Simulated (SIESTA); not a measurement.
CoPd under changes of volume

One of the cells (13.473 Å³/atom); the others are scaled copies at fixed shape and fractional positions:

```
Pd Co
1.0
     1.34593    0.77707    4.29392
    -1.34593    0.77707    4.29392
     0.00000   -1.55415    4.29392
Pd Co
1 1
Cartesian
  0.0000 0.0000 6.4409
  0.0000 0.0000 0.0000
```

The cell comes from a database or a generator and needn't be the stable form of this composition.

| Property | Result |
| --- | --- |
| Program | SIESTA 5.4.2 |
| Functional | LDA |
| Potentials or basis | PseudoDojo 0.4 standard (LDA files) |
| Basis | DZP (energy shift 0.003 Ry; two zetas on semicore shells) |
| Grid cutoff | 800 Ry |
| Energy shift | 0.003 Ry |
| k mesh | 8 × 8 × 8 |
| Occupations | fermi-dirac, width 0.05 eV |
| Spin | collinear spin, ferromagnetic start |
| Starting moments | [0.0, 2.0] μB |

```tsv
volume (Å³/atom)	energy over the lowest point (meV/atom)	pressure (GPa)
12.665	0.00	-4.4
12.934	?	?
13.203	29.45	-12.6
13.473	53.71	-16.0
13.742	83.24	-18.9
14.012	117.35	-21.4
14.281	155.44	-23.6
```

Problem. What does the run at 12.934 Å³/atom give?

Solution. Energy over the lowest point 11.25 meV/atom; pressure -8.7 GPa.

Worked out: A Birch-Murnaghan fit of order 3 (a polynomial in V^(-2/3)) to the other rows has its minimum at 12.42 Å³/atom, just outside them, with B0 = V·E''(V) = 244 GPa and B' = 5.2 at fixed shape and positions, which overstates the stiffness. It gives 11.28 meV/atom at 12.934 Å³/atom, against the run's 11.25, and -dE/dV = -8.9 GPa, against -8.7.

Energies are extrapolated to zero smearing.

Caveats: short orbitals over semicore shells can move pressures by several GPa; the basis of atomic orbitals isn't converged, which shifts pressures, moduli and gaps.

Time and hardware: 6 of the runs behind this (LDA single point; inputs of 2 atoms) needed 5.3 to 6.5 min of wall time each (median 5.8 min), on one thread of Arm Neoverse V2. Launch command of the longest: `siesta CoPd.fdf > CoPd.out 2>&1`. The hosts were shared, so the times are rough.
